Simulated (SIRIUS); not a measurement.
# NbRu (P1) in SIRIUS: single point with PBE

Aim: the single point of NbRu with PBE.

All numbers are computed with SIRIUS 7.10.0; they aren't measurements. Logs are shortened: lines on timing, memory, paths and dates and some standing lists are left out, and cuts for length are marked. The log counts tension as positive stress, the text compression.

### 1 The cell of the first run

The typed cell holds 2 atoms: a = 2.847 Å, b = 2.847 Å, c = 4.237 Å, α = 90.16°, β = 90.16°, γ = 70.21°.

The cell comes from a database or a generator and needn't be the stable form of this composition.

### 2 Single point, PBE (atoms moved at random, drawn with an rms of 0.05 Å)

Input file sirius.json:

```json
{
  "control": {
    "processing_unit": "cpu",
    "verbosity": 2,
    "num_bands_to_print": 23,
    "print_forces": true,
    "print_stress": true
  },
  "parameters": {
    "electronic_structure_method": "pseudopotential",
    "xc_functionals": ["XC_GGA_X_PBE", "XC_GGA_C_PBE"],
    "gk_cutoff": 9.2,
    "pw_cutoff": 18.4,
    "ngridk": [10, 10, 6],
    "shiftk": [0, 0, 0],
    "smearing": "fermi_dirac",
    "smearing_width": 0.0018374661,
    "num_bands": 23,
    "num_mag_dims": 0,
    "num_dft_iter": 100,
    "energy_tol": 1e-08,
    "density_tol": 1e-06
  },
  "iterative_solver": {
    "type": "davidson",
    "min_tolerance": 1e-09,
    "tolerance_scale": [0.1, 0.25]
  },
  "mixer": {
    "type": "anderson",
    "beta": 0.7,
    "max_history": 8
  },
  "settings": {
    "tol_ne": 1e-10,
    "pseudo_grid_cutoff": 6.5
  },
  "unit_cell": {
    "lattice_vectors": [
      [4.401046005035, -3.093717881778, 0.0],
      [4.401046005035, 3.093717881778, 0.0],
      [-0.027375649785, 0.0, 8.006934034007]
    ],
    "atom_coordinate_units": "lattice",
    "atom_types": ["Nb", "Ru"],
    "atom_files": {
      "Ru": "Ru.json",
      "Nb": "Nb.json"
    },
    "atoms": {
      "Nb": [
        [0.019842, 0.012364, 0.999779]
      ],
      "Ru": [
        [0.493198, 0.49263, 0.519055]
      ]
    }
  }
}
```

Potentials or basis: PseudoDojo 0.4.1 PBE standard (scalar relativistic).

The run is started by

```bash
> upf_to_json Ru.upf
> upf_to_json Nb.upf
> OMP_NUM_THREADS=1 sirius.scf --input=sirius.json --output=out.json --task=0
```

The program printed:

```text
[info] SIRIUS version : 7.10.0
[info] number of MPI ranks           : 1
[info] MPI grid                      : 1 1
[info] maximum number of OMP threads : 1
[fft] FFT context for density and potential
[fft] =====================================
[fft]   comm size                             : 1
[fft]   plane wave cutoff                     : 18.4
[fft]   grid size                             : 36 36 50   total : 64800
[fft]   grid limits                           : -17 18   -17 18   -24 25
[fft]   number of G-vectors within the cutoff : 11485
[fft]   local number of G-vectors             : 11485
[fft]   number of G-shells                    : 5983
[fft] FFT context for coarse grid
[fft] =====================================
[fft]   comm size                             : 1
[fft]   plane wave cutoff                     : 18.4
[fft]   grid size                             : 36 36 50   total : 64800
[fft]   grid limits                           : -17 18   -17 18   -24 25
[fft]   number of G-vectors within the cutoff : 11485
[fft]   local number of G-vectors             : 11485
[fft]   number of G-shells                    : 5983
[unit cell] lattice vectors
[unit cell]   a1 :       4.4010460050     -3.0937178818      0.0000000000
[unit cell]   a2 :       4.4010460050      3.0937178818      0.0000000000
[unit cell]   a3 :      -0.0273756498      0.0000000000      8.0069340340
[unit cell] reciprocal lattice vectors
[unit cell]   b1 :       0.7138286330     -1.0154748344      0.0024405750
[unit cell]   b2 :       0.7138286330      1.0154748344      0.0024405750
[unit cell]   b3 :      -0.0000000000      0.0000000000      0.7847180057
[unit cell] unit cell volume :       218.03833758 [a.u.^3]
[unit cell] 1/sqrt(omega)    :         0.06772259
[unit cell] MT volume        :         0.00000000 ( 0.00%)
[unit cell] IT volume        :       218.03833758 (100.00%)
[unit cell] number of atom types : 2
[unit cell] type id : 0 symbol : Nb mt_radius :  16.790000 num_atoms : 1
[unit cell] type id : 1 symbol : Ru mt_radius :  15.830000 num_atoms : 1
[unit cell] total number of atoms : 2
[unit cell] number of symmetry classes : 2
[unit cell] number of PAW atoms : 0
[unit cell] atom id  type id  class id             position                      vector_field
[unit cell] ------------------------------------------------------------------------------------------
[unit cell]      0        0        0      0.01984   0.01236   0.99978      0.00000   0.00000   0.00000
[unit cell]      1        1        1      0.49320   0.49263   0.51906      0.00000   0.00000   0.00000
[unit cell] atom id         position (Cartesian, a.u.)
[unit cell] ---------------------------------------------
[unit cell]      0       0.114370   -0.023135    8.005165
[unit cell]      1       4.324465   -0.001757    4.156039
[unit cell] class id : 0 atom id : 0
[unit cell] class id : 1 atom id : 1
[unit cell] minimum bond length:     4.928641
[unit cell] total number of pseudo wave-functions: 20
[sym] space group number   : 1
[sym] international symbol : P1
[sym] Hall symbol          : P 1
[sym] space group transformation matrix :
[sym]  -1.0000 -0.0000 -0.0000
[sym]  -0.0000 -1.0000 -0.0000
[sym]   0.0000  0.0000  1.0000
[sym] space group origin shift :
[sym]   0.0000  0.0000  0.0000
[sym] number of space group operations  : 1
[sym] number of magnetic group operations : 1
[sym] metric tensor error: 0.0000e+00
[sym] rotation matrix error: 3.3307e-16
[sym] symmetry operations
[... list of symmetry operations ...]
[atom type] label          : Nb
[atom type] --------------------------------------------------------------------------------
[atom type] symbol         : Nb
[atom type] name           :
[atom type] zn             : 13
[atom type] mass           : 0
[atom type] mt_radius      : 16.79
[atom type] num_mt_points  : 1680
[atom type] grid_origin    : 0
[atom type] grid_name      : external
[atom type] number of core electrons    : 0
[atom type] number of valence electrons : 13
[atom type] total number of radial functions : 6
[atom type] lmax of radial functions         : 2
[... 253 lines left out ...]
[find] Hartree energy of density residual : 4.667388351419e-09
[find] | SCF iteration  10 out of 100|
[diagonalize] iterative solver tolerance (occupied, empty): 5.32586e-09 5.32586e-09
[diagonalize] average number of iterations: 3.08553
[find] Total energy                   :    -163.37083189 (Ha),    -326.74166377 (Ry)
[find] Free energy (E-TS)             :    -163.37154954 (Ha),    -326.74309909 (Ry)
[find] band gap (eV)                  :       0.00000000
[find] Efermi                         :       0.74051609
[find] iteration : 10, RMS : 5.698110164238e-07, energy difference : -4.985710688743e-08
[find] Hartree energy of density residual : 5.938173628319e-11
[find] bands are converged : true
[find] iterative solver converged : false
[find] +------------------------------+
[find] | SCF iteration  11 out of 100|
[find] +------------------------------+
[diagonalize] iterative solver tolerance (occupied, empty): 1.33147e-09 1.33147e-09
[diagonalize] average number of iterations: 3.44737
[diagonalize] Lowest band energies
[diagonalize] ik:    0   -1.929740   -1.281297   -0.829800   -0.823779   -0.816438   -0.403741   -0.383852   -0.377091    0.484135    0.550898    0.611462    0.650134    0.682530    0.718266    0.732198    0.766074    0.835144    0.845597    0.851056    0.922948    1.161060    1.186800    1.295374
[diagonalize] ik:    1   -1.929627   -1.280855   -0.829612   -0.824339   -0.817075   -0.403502   -0.386270   -0.378742    0.494872    0.559597    0.613932    0.650081    0.682837    0.719557    0.725167    0.766766    0.799275    0.840365    0.863391    0.955586    1.171289    1.183338    1.299697
[diagonalize] ik:    2   -1.929331   -1.279693   -0.829119   -0.826203   -0.818323   -0.402874   -0.394948   -0.380473    0.524138    0.581880    0.619050    0.648487    0.678185    0.705075    0.731015    0.757240    0.778460    0.840097    0.856771    1.023327    1.142963    1.187355    1.290807
[diagonalize] ik:    3   -1.928965   -1.278245   -0.829102   -0.828509   -0.819227   -0.406426   -0.402089   -0.381417    0.562261    0.602639    0.629867    0.642153    0.670039    0.688442    0.729140    0.742028    0.811196    0.843705    0.850076    1.087570    1.100341    1.152325    1.308306
[diagonalize] ik:    4   -1.928668   -1.277064   -0.831703   -0.828015   -0.819668   -0.415563   -0.401455   -0.381999    0.587888    0.610501    0.633725    0.650356    0.670455    0.678613    0.717542    0.748596    0.832440    0.848178    0.869088    1.029019    1.134487    1.171285    1.270479
[diagonalize] ...
[diagonalize] ik:  299   -1.928468   -1.276230   -0.832985   -0.828122   -0.820875   -0.417076   -0.399662   -0.384828    0.561136    0.567658    0.621778    0.635582    0.704155    0.749037    0.773266    0.785225    0.823856    0.874721    0.881921    0.943113    1.119458    1.153434    1.199191
[diagonalize] ik:  300   -1.928253   -1.275437   -0.832166   -0.827711   -0.823567   -0.415753   -0.399256   -0.392258    0.582788    0.586349    0.635854    0.644760    0.662396    0.702343    0.766951    0.771251    0.817500    0.879589    0.920892    0.979563    1.117047    1.155271    1.207264
[diagonalize] ik:  301   -1.927988   -1.274450   -0.831169   -0.827217   -0.826827   -0.415819   -0.399353   -0.398747    0.605088    0.607567    0.624645    0.643304    0.656350    0.667824    0.754536    0.797690    0.805823    0.868016    0.956790    1.009226    1.124334    1.165436    1.174130
[diagonalize] ik:  302   -1.927772   -1.273646   -0.830545   -0.829283   -0.826783   -0.418829   -0.401837   -0.398338    0.597200    0.609633    0.622939    0.633358    0.659588    0.687013    0.752728    0.786752    0.810093    0.898460    0.980738    1.014695    1.087133    1.166615    1.192689
[diagonalize] ik:  303   -1.927690   -1.273338   -0.830864   -0.829649   -0.826626   -0.420711   -0.401989   -0.398181    0.589954    0.604842    0.618078    0.636353    0.667230    0.705188    0.742317    0.786917    0.801260    0.936518    0.994057    1.015233    1.044914    1.153757    1.221600
[find] Charges and magnetic moments
[find] --------------------------------------------------------------------------------
[find] total charge          : 29.000000
[find] Energy
[find] --------------------------------------------------------------------------------
[find] valence_eval_sum               :      -5.43534284
[find] <rho|V^{XC}>                   :     -23.88665034
[find] <rho|E^{XC}>                   :     -30.12533795
[find] <mag|B^{XC}>                   :       0.00000000
[find] <rho|V^{H}>                    :      48.33430510
[find] one-electron contribution      :     -29.88299760 (Ha),     -59.76599520 (Ry)
[find] hartree contribution           :      24.16715255
[find] xc contribution                :     -30.12533795
[find] ewald contribution             :    -127.52965096
[find] PAW contribution               :       0.00000000
[find] smearing (-TS)                 :      -0.00071766
[find] SCF correction                 :       0.00000207
[find] Total energy                   :    -163.37083188 (Ha),    -326.74166377 (Ry)
[find] Free energy (E-TS)             :    -163.37154954 (Ha),    -326.74309909 (Ry)
[find] band gap (eV)                  :       0.00000000
[find] Efermi                         :       0.74051576
[find] iteration : 11, RMS : 1.536358211580e-07, energy difference : 1.646697000979e-09
[find] Hartree energy of density residual : 1.674812352479e-11
[find] bands are converged : true
[find] iterative solver converged : true
[find] converged after 12 SCF iterations!
[find] Charges and magnetic moments
[find] --------------------------------------------------------------------------------
[find] total charge          : 29.000000
[find] Energy
[find] --------------------------------------------------------------------------------
[find] valence_eval_sum               :      -5.43534284
[find] <rho|V^{XC}>                   :     -23.88665034
[find] <rho|E^{XC}>                   :     -30.12533795
[find] <mag|B^{XC}>                   :       0.00000000
[find] <rho|V^{H}>                    :      48.33430510
[find] one-electron contribution      :     -29.88299760 (Ha),     -59.76599520 (Ry)
[find] hartree contribution           :      24.16715255
[find] xc contribution                :     -30.12533795
[find] ewald contribution             :    -127.52965096
[find] PAW contribution               :       0.00000000
[find] smearing (-TS)                 :      -0.00071766
[find] SCF correction                 :       0.00000207
[find] Total energy                   :    -163.37083188 (Ha),    -326.74166377 (Ry)
[find] Free energy (E-TS)             :    -163.37154954 (Ha),    -326.74309909 (Ry)
[find] band gap (eV)                  :       0.00000000
[find] Efermi                         :       0.74051576
[ground_state] === stress tensor components [kbar] ===
[ground_state] === stress_kin ===
[ground_state] -45786.390884    0.959811   12.399236
[ground_state]     0.959811-45670.407314    3.017985
[ground_state]    12.399236    3.017985-45540.913330
[ground_state] === stress_har ===
[ground_state] -10357.966894  -12.749690    3.575121
[ground_state]   -12.749690-11518.210095  -11.818259
[ground_state]     3.575121  -11.818259-10733.780076
[ground_state] === stress_ewald ===
[ground_state] 59648.853334  -25.750489    1.854393
[ground_state]   -25.75048956570.826319  -35.000536
[ground_state]     1.854393  -35.00053655862.506442
[ground_state] === stress_vloc ===
[ground_state] 15433.424525   37.293417  -15.088961
[ground_state]    37.29341719472.719215   42.433690
[ground_state]   -15.088961   42.43369019221.706938
[ground_state] === stress_xc ===
[ground_state] -8049.234464   -0.023688    0.014724
[ground_state]    -0.023688-8055.365867   -0.043331
[ground_state]     0.014724   -0.043331-8058.707502
[ground_state] === stress_core ===
[ground_state] 18262.440965   -0.023991   -0.273127
[ground_state]    -0.02399118253.530615   -0.099708
[ground_state]    -0.273127   -0.09970818245.618605
[ground_state] === stress_nonloc ===
[ground_state] -29128.619351    0.080294    0.915729
[ground_state]     0.080294-29039.859545    0.823083
[ground_state]     0.915729    0.823083-28985.302890
[ground_state] === stress_us_nl ===
[ground_state] -29128.619351    0.080294    0.915729
[ground_state]     0.080294-29039.859545    0.823083
[ground_state]     0.915729    0.823083-28985.302890
[ground_state] === stress_total ===
[ground_state]    22.507231   -0.214336    3.397115
[ground_state]    -0.214336   13.233329   -0.687077
[ground_state]     3.397115   -0.687077   11.128187
[ground_state] ==== total Forces in Ha/bohr =====
[ground_state] atom:    0, force:      -0.0060729      0.0007701      0.0143251
[ground_state] atom:    1, force:       0.0060730     -0.0007702     -0.0143237
[ground_state] ==== ultrasoft contribution from Qij =====
[ground_state] atom:    0, force:       0.0000000      0.0000000      0.0000000
[ground_state] atom:    1, force:       0.0000000      0.0000000      0.0000000
[ground_state] ==== non-local contribution from Beta-projector =====
[ground_state] atom:    0, force:       0.0016908     -0.0020069     -0.0194879
[ground_state] atom:    1, force:      -0.0045282      0.0041857      0.0291786
[ground_state] ==== contribution from local potential =====
[ground_state] atom:    0, force:       0.0406750     -0.0423174     -1.4598081
[ground_state] atom:    1, force:      -0.0376944      0.0402139      1.4498637
[ground_state] ==== contribution from core density =====
[ground_state] atom:    0, force:      -0.0006639      0.0002481      0.0026680
[ground_state] atom:    1, force:       0.0005207     -0.0003234     -0.0024161
[ground_state] ==== Ewald forces from ions =====
[ground_state] atom:    0, force:      -0.0477748      0.0448462      1.4909553
[ground_state] atom:    1, force:       0.0477748     -0.0448462     -1.4909553
[~DFT_ground_state] local op. applied: 201811
[~DFT_ground_state] evp. work count: 35882
[~DFT_ground_state] number of iterative solver steps: 13609
```

Run time: 7.8 min. Hardware: 1 thread of Arm Neoverse V1, shared host; peak memory 1.8 GiB.

Results:

* Free energy: -4445.5663 eV
* Pressure: -1.6 GPa
* Largest force: 0.801 eV/Å
* Band gap on the k mesh: none (metal or under the smearing width)

Forces in eV/Å, atoms in the order of the input:
```
Nb  -0.312  0.040  0.737
Ru   0.312 -0.040 -0.737
```

Stress tensor (GPa, compression positive):
```
-2.25  0.02 -0.34
 0.02 -1.32  0.07
-0.34  0.07 -1.11
```
